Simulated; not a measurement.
**ScAl: a two-dimensional strain map**

The task, for ScAl: strain the cell in the xy plane and along z independently.

Computed with an electronic-structure code (DFT PBEsol, scalar-relativistic, plane waves, PAW, unless a step's input says otherwise).

## (1) Starting point

It takes space group Pm-3m (No. 221, cubic). The conventional cell has a = 3.370 Å, b = 3.370 Å, c = 3.370 Å, α = 90.00°, β = 90.00°, γ = 90.00°. Sc (site symmetry m-3m) is surrounded by 8 Al at 2.92 Å. Al (site symmetry m-3m) has 8 Sc at 2.92 Å in its first shell of neighbours.

Structure file:

```cif
data_structure
_symmetry_space_group_name_H-M 'Pm-3m'
_symmetry_Int_Tables_number 221
_cell_length_a 3.3703
_cell_length_b 3.3703
_cell_length_c 3.3703
_cell_angle_alpha 90.000
_cell_angle_beta 90.000
_cell_angle_gamma 90.000
_cell_volume 38.28
loop_
_atom_site_label
_atom_site_type_symbol
_atom_site_symmetry_multiplicity
_atom_site_Wyckoff_symbol
_atom_site_fract_x
_atom_site_fract_y
_atom_site_fract_z
_atom_site_occupancy
Sc1 Sc 1 b 0.50000 0.50000 0.50000 1
Al1 Al 1 a 0.00000 0.00000 0.00000 1
```

It goes back to an entry of the Materials Project, which need not be the stable form.

No relaxation comes first: the listed cell is the starting point.

## (2) The reference cell

Reference values: F = -2636.8501 eV; pressure -1.77 GPa; largest force 0.000 eV/Å; gap on the mesh none (metal). It was computed beforehand with the settings of the runs below.

## (3) The scan: a two-dimensional strain map

The cell is strained by p along both x and y and by q along z, with fractional coordinates fixed.

## (4) Point p = -0.030, q = -0.030

input.yaml

```yaml
crystal:
  lattice:
    - [3.2692385009, 0.0, 0.0]
    - [0.0, 3.2692385009, 0.0]
    - [0.0, 0.0, 3.2692385009]
  atoms:
    - { symbol: Sc, position: [0.5, 0.5, 0.5] }
    - { symbol: Al, position: [0.0, 0.0, 0.0] }
basis:
  ecutwfc: 420
kpoints:
  mp_grid: { grid: [14, 14, 14] }
hamiltonian:
  xc: pbesol
scf:
  occupations: { method: gaussian, width: 0.15 }
output:
  forces: true
  stress: true
  eigenvalues: true
```

On the command line:

```bash
$ dft run input.yaml --threads 1 --pin off --max-ram 2560MiB --backend cpu --events-out ev --progress --plain --runs-dir out
```

Standard output, shortened:

```text
Warning: RAYON_NUM_THREADS=1 ignored (pool sized by the plan → 1); use --threads N
[...]
Pseudopotentials: kind: paw
Pseudopotential: Sc, paw, valence charge 11, recommended cutoff 420 eV (normal), Sc.paw
Pseudopotential: Al, paw, valence charge 3, recommended cutoff 420 eV (normal), Al.paw
Functional definition: PBEsol
[...]
Crystal: 2 atoms, lattice volume = 34.941 Å³
Basis set: ecut = 420 eV, 691 PW (Γ), exchange–correlation on 48×48×48 points (8 copies of the dense FFT grid, shifted against one another)
Bands: 11, of which v1, the nominal top of the filled ones, is band 7 counted from 1 (6 counted from 0)
Symmetry: 48 space group operations
Space group: Pm-3m (ITA 221), of the structure as read, at distance tolerance 3.3e-5 Å
[...]
SCF converged after 6 iterations
Free energy (F): -2636.808337 eV
[...]
E sigma→0 (E₀):  -2636.804453 eV
Entropy (-TS):   -0.007769 eV (-3.885 meV/atom)
Fermi energy:    10.610697 eV
[...]
--- Forces (eV/Å), atoms counted from 1 ---
  atom   1  Sc     0.00000000    -0.00000000    -0.00000000
  atom   2  Al    -0.00000000     0.00000000     0.00000000
[...]
--- Stress (GPa, compression-positive) ---
        6.394721      -0.000000       0.000000
       -0.000000       6.394721       0.000000
        0.000000       0.000000       6.394721
  P = ⅓ Tr σ = 6.3947 GPa (63.947 kbar)
--- Band table (eV; the first three rows and the last of 120) ---
  k-point 0: bands = ["-38.3538", "-17.0282", "-17.0282", "-17.0282", "1.8122", "9.7757", "9.7757", "13.6000", "13.6000", "13.6000", "14.7441"]
[...]
```

It took 1.4 s on 1 thread of Intel Xeon 6975P-C (Granite Rapids), shared host; peak memory 0.36 GiB.

## (5) Point p = -0.030, q = 0.000

Changes to input.yaml since step 4:

```diff
@@ -4,3 +4,3 @@
     - [0.0, 3.2692385009, 0.0]
-    - [0.0, 0.0, 3.2692385009]
+    - [0.0, 0.0, 3.37034897]
   atoms:
```

On the command line:

```bash
$ dft run input.yaml --threads 1 --pin off --max-ram 2560MiB --backend cpu --events-out ev --progress --plain --runs-dir out
```

Standard output, shortened:

```text
Warning: RAYON_NUM_THREADS=1 ignored (pool sized by the plan → 1); use --threads N
[...]
[... 4 set-up lines as earlier in the session ...]
[...]
Crystal: 2 atoms, lattice volume = 36.022 Å³
[...]
  atom   1  Sc     0.00000000     0.00000000     0.00000000
  atom   2  Al     0.00000000     0.00000000     0.00000000
[...]
--- Stress (GPa, compression-positive) ---
        3.597739       0.000000       0.000000
        0.000000       3.597739       0.000000
        0.000000       0.000000       2.894210
  P = ⅓ Tr σ = 3.3632 GPa (33.632 kbar)
--- Band table (eV; the first three rows and the last of 288) ---
  k-point 0: bands = ["-38.8082", "-17.5100", "-17.4694", "-17.4694", "1.5587", "9.4192", "9.5091", "13.0877", "13.0877", "13.2526", "13.7476"]
[...]
```

It took 2.9 s on 1 thread of Intel Xeon 6975P-C (Granite Rapids), shared host; peak memory 0.42 GiB.

## (6) p = -0.030, q = 0.030

Changes to input.yaml since step 5:

```diff
@@ -4,3 +4,3 @@
     - [0.0, 3.2692385009, 0.0]
-    - [0.0, 0.0, 3.37034897]
+    - [0.0, 0.0, 3.4714594391]
   atoms:
```

On the command line:

```bash
$ dft run input.yaml --threads 1 --pin off --max-ram 2560MiB --backend cpu --events-out ev --progress --plain --runs-dir out
```

Standard output, shortened:

```text
[...]
SCF converged after 6 iterations
Free energy (F): -2636.848878 eV
[...]
E sigma→0 (E₀):  -2636.844645 eV
Entropy (-TS):   -0.008465 eV (-4.232 meV/atom)
Fermi energy:    9.887604 eV
[...]
--- Forces (eV/Å), atoms counted from 1 ---
  atom   1  Sc     0.00000000     0.00000000     0.00000000
  atom   2  Al    -0.00000000     0.00000000     0.00000000
[...]
--- Stress (GPa, compression-positive) ---
        1.146395       0.000000       0.000000
        0.000000       1.146395       0.000000
        0.000000       0.000000       0.077042
  P = ⅓ Tr σ = 0.7899 GPa (7.899 kbar)
--- Band table (eV; the first three rows and the last of 288) ---
  k-point 0: bands = ["-39.2428", "-17.9648", "-17.8911", "-17.8911", "1.3207", "9.0746", "9.2499", "12.6126", "12.6126", "12.8354", "12.9144"]
[...]
```

Run time: 3 s. Hardware: 1 thread of Intel Xeon 6975P-C (Granite Rapids), shared host; peak memory 0.42 GiB.

## (7) p = 0.000, q = -0.030

Changes to input.yaml since step 6:

```diff
@@ -2,5 +2,5 @@
   lattice:
-    - [3.2692385009, 0.0, 0.0]
-    - [0.0, 3.2692385009, 0.0]
-    - [0.0, 0.0, 3.4714594391]
+    - [3.37034897, 0.0, 0.0]
+    - [0.0, 3.37034897, 0.0]
+    - [0.0, 0.0, 3.2692385009]
   atoms:
```

On the command line:

```bash
$ dft run input.yaml --threads 1 --pin off --max-ram 2560MiB --backend cpu --events-out ev --progress --plain --runs-dir out
```

Standard output, shortened:

```text
[...]
SCF converged after 6 iterations
Free energy (F): -2636.852424 eV
[...]
E sigma→0 (E₀):  -2636.848155 eV
Entropy (-TS):   -0.008538 eV (-4.269 meV/atom)
Fermi energy:    9.888147 eV
[...]
--- Forces (eV/Å), atoms counted from 1 ---
  atom   1  Sc     0.00000000     0.00000000     0.00000000
  atom   2  Al    -0.00000000     0.00000000     0.00000000
[...]
--- Stress (GPa, compression-positive) ---
        0.349788       0.000000       0.000000
        0.000000       0.349788       0.000000
        0.000000       0.000000       1.249886
  P = ⅓ Tr σ = 0.6498 GPa (6.498 kbar)
--- Band table (eV; the first three rows and the last of 288) ---
  k-point 0: bands = ["-39.2547", "-17.9428", "-17.9428", "-17.9040", "1.3163", "9.1217", "9.1983", "12.5795", "12.7473", "12.7473", "13.4965"]
[...]
```

Wall time 3 s (1 thread of Intel Xeon 6975P-C (Granite Rapids), shared host); peak memory 0.42 GiB.

## (8) Point p = 0.000, q = 0.030

Changes to input.yaml since step 7:

```diff
@@ -4,3 +4,3 @@
     - [0.0, 3.37034897, 0.0]
-    - [0.0, 0.0, 3.2692385009]
+    - [0.0, 0.0, 3.4714594391]
   atoms:
```

On the command line:

```bash
$ dft run input.yaml --threads 1 --pin off --max-ram 2560MiB --backend cpu --events-out ev --progress --plain --runs-dir out
```

Standard output, shortened:

```text
[...]
SCF converged after 7 iterations
Free energy (F): -2636.828676 eV
[...]
E sigma→0 (E₀):  -2636.823906 eV
Entropy (-TS):   -0.009541 eV (-4.771 meV/atom)
Fermi energy:    9.209760 eV
[...]
--- Forces (eV/Å), atoms counted from 1 ---
  atom   1  Sc     0.00000000     0.00000000     0.00000000
  atom   2  Al    -0.00000000    -0.00000000     0.00000000
[...]
--- Stress (GPa, compression-positive) ---
       -3.664037       0.000000       0.000000
        0.000000      -3.664037       0.000000
        0.000000       0.000000      -4.101839
  P = ⅓ Tr σ = -3.8100 GPa (-38.100 kbar)
--- Band table (eV; the first three rows and the last of 288) ---
  k-point 0: bands = ["-40.1131", "-18.8091", "-18.7768", "-18.7768", "0.8662", "8.5389", "8.6134", "11.7811", "11.7811", "11.9222", "12.3620"]
[...]
```

Wall time 3.3 s (1 thread of Intel Xeon 6975P-C (Granite Rapids), shared host); peak memory 0.43 GiB.

## (9) p = 0.030, q = -0.030

Changes to input.yaml since step 8:

```diff
@@ -2,5 +2,5 @@
   lattice:
-    - [3.37034897, 0.0, 0.0]
-    - [0.0, 3.37034897, 0.0]
-    - [0.0, 0.0, 3.4714594391]
+    - [3.4714594391, 0.0, 0.0]
+    - [0.0, 3.4714594391, 0.0]
+    - [0.0, 0.0, 3.2692385009]
   atoms:
```

On the command line:

```bash
$ dft run input.yaml --threads 1 --pin off --max-ram 2560MiB --backend cpu --events-out ev --progress --plain --runs-dir out
```

Standard output, shortened:

```text
[...]
SCF converged after 6 iterations
Free energy (F): -2636.823328 eV
[...]
E sigma→0 (E₀):  -2636.818589 eV
Entropy (-TS):   -0.009479 eV (-4.740 meV/atom)
Fermi energy:    9.203963 eV
[...]
--- Forces (eV/Å), atoms counted from 1 ---
  atom   1  Sc    -0.00000000    -0.00000000     0.00000000
  atom   2  Al    -0.00000000     0.00000000     0.00000000
[...]
--- Stress (GPa, compression-positive) ---
       -4.238435       0.000000       0.000000
        0.000000      -4.238435       0.000000
        0.000000       0.000000      -2.583200
  P = ⅓ Tr σ = -3.6867 GPa (-36.867 kbar)
--- Band table (eV; the first three rows and the last of 288) ---
  k-point 0: bands = ["-40.1015", "-18.7963", "-18.7963", "-18.7292", "0.8703", "8.5153", "8.6373", "11.6405", "11.9527", "11.9527", "12.3654"]
[...]
```

Run time: 3.6 s. Hardware: 1 thread of Intel Xeon 6975P-C (Granite Rapids), shared host; peak memory 0.43 GiB.

## (10) p = 0.030, q = 0.000

Changes to input.yaml since step 9:

```diff
@@ -4,3 +4,3 @@
     - [0.0, 3.4714594391, 0.0]
-    - [0.0, 0.0, 3.2692385009]
+    - [0.0, 0.0, 3.37034897]
   atoms:
```

On the command line:

```bash
$ dft run input.yaml --threads 1 --pin off --max-ram 2560MiB --backend cpu --events-out ev --progress --plain --runs-dir out
```

Standard output, shortened:

```text
Warning: RAYON_NUM_THREADS=1 ignored (pool sized by the plan → 1); use --threads N
[...]
[... 4 set-up lines as earlier in the session ...]
[...]
Crystal: 2 atoms, lattice volume = 40.616 Å³
[...]
  atom   1  Sc     0.00000000     0.00000000     0.00000000
  atom   2  Al    -0.00000000     0.00000000     0.00000000
[...]
--- Stress (GPa, compression-positive) ---
       -5.817956       0.000000       0.000000
        0.000000      -5.817956       0.000000
        0.000000       0.000000      -5.201855
  P = ⅓ Tr σ = -5.6126 GPa (-56.126 kbar)
--- Band table (eV; the first three rows and the last of 288) ---
  k-point 0: bands = ["-40.5257", "-19.2095", "-19.2095", "-19.1786", "0.6573", "8.2647", "8.3258", "11.3196", "11.4630", "11.4630", "12.1453"]
[...]
```

It took 3.6 s on 1 thread of Intel Xeon 6975P-C (Granite Rapids), shared host; peak memory 0.43 GiB.

## (11) p = 0.030, q = 0.030

Changes to input.yaml since step 10:

```diff
@@ -4,3 +4,3 @@
     - [0.0, 3.4714594391, 0.0]
-    - [0.0, 0.0, 3.37034897]
+    - [0.0, 0.0, 3.4714594391]
   atoms:
```

On the command line:

```bash
$ dft run input.yaml --threads 1 --pin off --max-ram 2560MiB --backend cpu --events-out ev --progress --plain --runs-dir out
```

Standard output, shortened:

```text
[...]
SCF converged after 7 iterations
Free energy (F): -2636.745718 eV
[...]
E sigma→0 (E₀):  -2636.740332 eV
Entropy (-TS):   -0.010771 eV (-5.386 meV/atom)
Fermi energy:    8.570471 eV
[...]
--- Forces (eV/Å), atoms counted from 1 ---
  atom   1  Sc     0.00000000     0.00000000     0.00000000
  atom   2  Al    -0.00000000     0.00000000     0.00000000
[...]
--- Stress (GPa, compression-positive) ---
       -7.220363       0.000000       0.000000
        0.000000      -7.220363       0.000000
        0.000000       0.000000      -7.220363
  P = ⅓ Tr σ = -7.2204 GPa (-72.204 kbar)
--- Band table (eV; the first three rows and the last of 120) ---
  k-point 0: bands = ["-40.9297", "-19.6025", "-19.6025", "-19.6025", "0.4567", "8.0225", "8.0225", "11.0091", "11.0091", "11.0091", "11.9380"]
[...]
```

Wall time 1.7 s (1 thread of Intel Xeon 6975P-C (Granite Rapids), shared host); peak memory 0.37 GiB.

## (12) Point p = -0.030, q = -0.015

Changes to input.yaml since step 11:

```diff
@@ -2,5 +2,5 @@
   lattice:
-    - [3.4714594391, 0.0, 0.0]
-    - [0.0, 3.4714594391, 0.0]
-    - [0.0, 0.0, 3.4714594391]
+    - [3.2692385009, 0.0, 0.0]
+    - [0.0, 3.2692385009, 0.0]
+    - [0.0, 0.0, 3.3197937355]
   atoms:
```

On the command line:

```bash
$ dft run input.yaml --threads 1 --pin off --max-ram 2560MiB --backend cpu --events-out ev --progress --plain --runs-dir out
```

Standard output, shortened:

```text
[...]
SCF converged after 6 iterations
Free energy (F): -2636.826714 eV
[...]
E sigma→0 (E₀):  -2636.822760 eV
Entropy (-TS):   -0.007906 eV (-3.953 meV/atom)
Fermi energy:    10.426221 eV
[...]
--- Forces (eV/Å), atoms counted from 1 ---
  atom   1  Sc     0.00000000    -0.00000000     0.00000000
  atom   2  Al    -0.00000000     0.00000000     0.00000000
[...]
--- Stress (GPa, compression-positive) ---
        4.955028       0.000000       0.000000
        0.000000       4.955028       0.000000
        0.000000       0.000000       4.541462
  P = ⅓ Tr σ = 4.8172 GPa (48.172 kbar)
--- Band table (eV; the first three rows and the last of 288) ---
  k-point 0: bands = ["-38.5834", "-17.2725", "-17.2512", "-17.2512", "1.6834", "9.5959", "9.6415", "13.3391", "13.3391", "13.4252", "14.2346"]
[...]
```

It took 2.9 s on 1 thread of Intel Xeon 6975P-C (Granite Rapids), shared host; peak memory 0.42 GiB.

## (13) At p = -0.030, q = 0.015

Changes to input.yaml since step 12:

```diff
@@ -4,3 +4,3 @@
     - [0.0, 3.2692385009, 0.0]
-    - [0.0, 0.0, 3.3197937355]
+    - [0.0, 0.0, 3.4209042045]
   atoms:
```

On the command line:

```bash
$ dft run input.yaml --threads 1 --pin off --max-ram 2560MiB --backend cpu --events-out ev --progress --plain --runs-dir out
```

Standard output, shortened:

```text
Warning: RAYON_NUM_THREADS=1 ignored (pool sized by the plan → 1); use --threads N
[...]
[... 4 set-up lines as earlier in the session ...]
[...]
Crystal: 2 atoms, lattice volume = 36.562 Å³
[...]
  atom   1  Sc     0.00000000     0.00000000     0.00000000
  atom   2  Al     0.00000000     0.00000000     0.00000000
[...]
--- Stress (GPa, compression-positive) ---
        2.330998       0.000000       0.000000
        0.000000       2.330998       0.000000
        0.000000       0.000000       1.409880
  P = ⅓ Tr σ = 2.0240 GPa (20.240 kbar)
--- Band table (eV; the first three rows and the last of 288) ---
  k-point 0: bands = ["-39.0281", "-17.7407", "-17.6827", "-17.6827", "1.4379", "9.2455", "9.3786", "12.8457", "12.8457", "13.0822", "13.2816"]
[...]
```

It took 2.9 s on 1 thread of Intel Xeon 6975P-C (Granite Rapids), shared host; peak memory 0.42 GiB.

## (14) p = -0.015, q = -0.030

Changes to input.yaml since step 13:

```diff
@@ -2,5 +2,5 @@
   lattice:
-    - [3.2692385009, 0.0, 0.0]
-    - [0.0, 3.2692385009, 0.0]
-    - [0.0, 0.0, 3.4209042045]
+    - [3.3197937355, 0.0, 0.0]
+    - [0.0, 3.3197937355, 0.0]
+    - [0.0, 0.0, 3.2692385009]
   atoms:
```

On the command line:

```bash
$ dft run input.yaml --threads 1 --pin off --max-ram 2560MiB --backend cpu --events-out ev --progress --plain --runs-dir out
```

Standard output, shortened:

```text
[...]
SCF converged after 6 iterations
Free energy (F): -2636.840550 eV
[...]
E sigma→0 (E₀):  -2636.836482 eV
Entropy (-TS):   -0.008137 eV (-4.068 meV/atom)
Fermi energy:    10.245560 eV
[...]
--- Forces (eV/Å), atoms counted from 1 ---
  atom   1  Sc     0.00000000    -0.00000000    -0.00000000
  atom   2  Al     0.00000000     0.00000000     0.00000000
[...]
--- Stress (GPa, compression-positive) ---
        3.163965       0.000000       0.000000
        0.000000       3.163965       0.000000
        0.000000       0.000000       3.631774
  P = ⅓ Tr σ = 3.3199 GPa (33.199 kbar)
--- Band table (eV; the first three rows and the last of 288) ---
  k-point 0: bands = ["-38.8108", "-17.4931", "-17.4931", "-17.4723", "1.5575", "9.4426", "9.4849", "13.0793", "13.1662", "13.1662", "14.1047"]
[...]
```

Run time: 3 s. Hardware: 1 thread of Intel Xeon 6975P-C (Granite Rapids), shared host; peak memory 0.42 GiB.

## (15) At p = -0.015, q = 0.000

Changes to input.yaml since step 14:

```diff
@@ -4,3 +4,3 @@
     - [0.0, 3.3197937355, 0.0]
-    - [0.0, 0.0, 3.2692385009]
+    - [0.0, 0.0, 3.37034897]
   atoms:
```

On the command line:

```bash
$ dft run input.yaml --threads 1 --pin off --max-ram 2560MiB --backend cpu --events-out ev --progress --plain --runs-dir out
```

Standard output, shortened:

```text
Warning: RAYON_NUM_THREADS=1 ignored (pool sized by the plan → 1); use --threads N
[...]
[... 4 set-up lines as earlier in the session ...]
[...]
Crystal: 2 atoms, lattice volume = 37.145 Å³
[...]
  atom   1  Sc     0.00000000     0.00000000     0.00000000
  atom   2  Al     0.00000000     0.00000000     0.00000000
[...]
--- Stress (GPa, compression-positive) ---
        0.720238       0.000000       0.000000
        0.000000       0.720238       0.000000
        0.000000       0.000000       0.391993
  P = ⅓ Tr σ = 0.6108 GPa (6.108 kbar)
--- Band table (eV; the first three rows and the last of 288) ---
  k-point 0: bands = ["-39.2574", "-17.9458", "-17.9269", "-17.9269", "1.3151", "9.1391", "9.1805", "12.6595", "12.6595", "12.7391", "13.4956"]
[...]
```

Run time: 3.1 s. Hardware: 1 thread of Intel Xeon 6975P-C (Granite Rapids), shared host; peak memory 0.42 GiB.

## (16) At p = -0.015, q = 0.030

Changes to input.yaml since step 15:

```diff
@@ -4,3 +4,3 @@
     - [0.0, 3.3197937355, 0.0]
-    - [0.0, 0.0, 3.37034897]
+    - [0.0, 0.0, 3.4714594391]
   atoms:
@@ -20 +20,5 @@
   eigenvalues: true
+  write_density: true
+  write_potential: true
+  elf: true
+  volumetric_format: npy
```

On the command line:

```bash
$ dft run input.yaml --threads 1 --pin off --max-ram 2560MiB --backend cpu --events-out ev --progress --plain --runs-dir out
```

Standard output, shortened:

```text
[...]
SCF converged after 6 iterations
Free energy (F): -2636.847596 eV
[...]
E sigma→0 (E₀):  -2636.843202 eV
Entropy (-TS):   -0.008789 eV (-4.394 meV/atom)
Fermi energy:    9.543047 eV
[...]
--- Forces (eV/Å), atoms counted from 1 ---
  atom   1  Sc     0.00000000     0.00000000     0.00000000
  atom   2  Al    -0.00000000     0.00000000     0.00000000
[...]
--- Stress (GPa, compression-positive) ---
       -1.435480       0.000000       0.000000
        0.000000      -1.435480       0.000000
        0.000000       0.000000      -2.160582
  P = ⅓ Tr σ = -1.6772 GPa (-16.772 kbar)
--- Band table (eV; the first three rows and the last of 288) ---
  k-point 0: bands = ["-39.6852", "-18.3938", "-18.3422", "-18.3422", "1.0875", "8.8039", "8.9256", "12.1887", "12.1887", "12.4076", "12.5921"]
[...]
```

Wall time 4.3 s (1 thread of Intel Xeon 6975P-C (Granite Rapids), shared host); peak memory 0.43 GiB.

Density in a lattice plane of the grid's cell (edges 3.32 and 3.47 Å, at 0.000 of the third edge), which holds Al.

Ten even steps from '0' (0.06 e/Å³) to '9' (0.21 e/Å³):
```
0012589998777899985210
0124699987777789996421
3356899887666788998653
6788998876666678899887
9999988765555567889999
9999877655444556778999
9888766554444455667888
7777655544444445556777
7666555444434444555666
6666554444333444455666
7666555444434444555666
7777655544444445556777
9888766554444455667888
9999877655444556778999
9999988765555567889999
6788998876666678899887
3356899887666788998653
0124699987777789996421
0012589998777899985210
0002489998777899984200
```
Columns run along the first of these edges and rows up along the second, over one cell in 22 and 20 even steps from the bottom left corner. Atoms in the plane (fractional): Al at (0.00, 0.00).

ELF in the same plane.

Ten even steps from '0' (0.05) to '9' (0.77):
```
3200268999999999862002
0001368999999999863100
0013578998888899875310
4456788888777888887654
8888888877666778888888
9999887766555667788999
9999887655444556788999
9998876544333445678899
9998876543333345678899
9998765443333344567899
9998876543333345678899
9998876544333445678899
9999887655444556788999
9999887766555667788999
8888888877666778888888
4456788888777888887654
0013578998888899875310
0001368999999999863100
3200268999999999862002
4310158999999999851013
```
Columns run along the first of these edges and rows up along the second, over one cell in 22 and 20 even steps from the bottom left corner. Atoms in the plane (fractional): Al at (0.00, 0.00).

Both are smooth fields of the valence electrons: close to the nuclei they are not physical.

Maxima of ELF outside the ion cores: 0.77 beside Al, off the lines to its neighbours, 1.2 Å from Al.

(Part 1 of 2 ends here.)
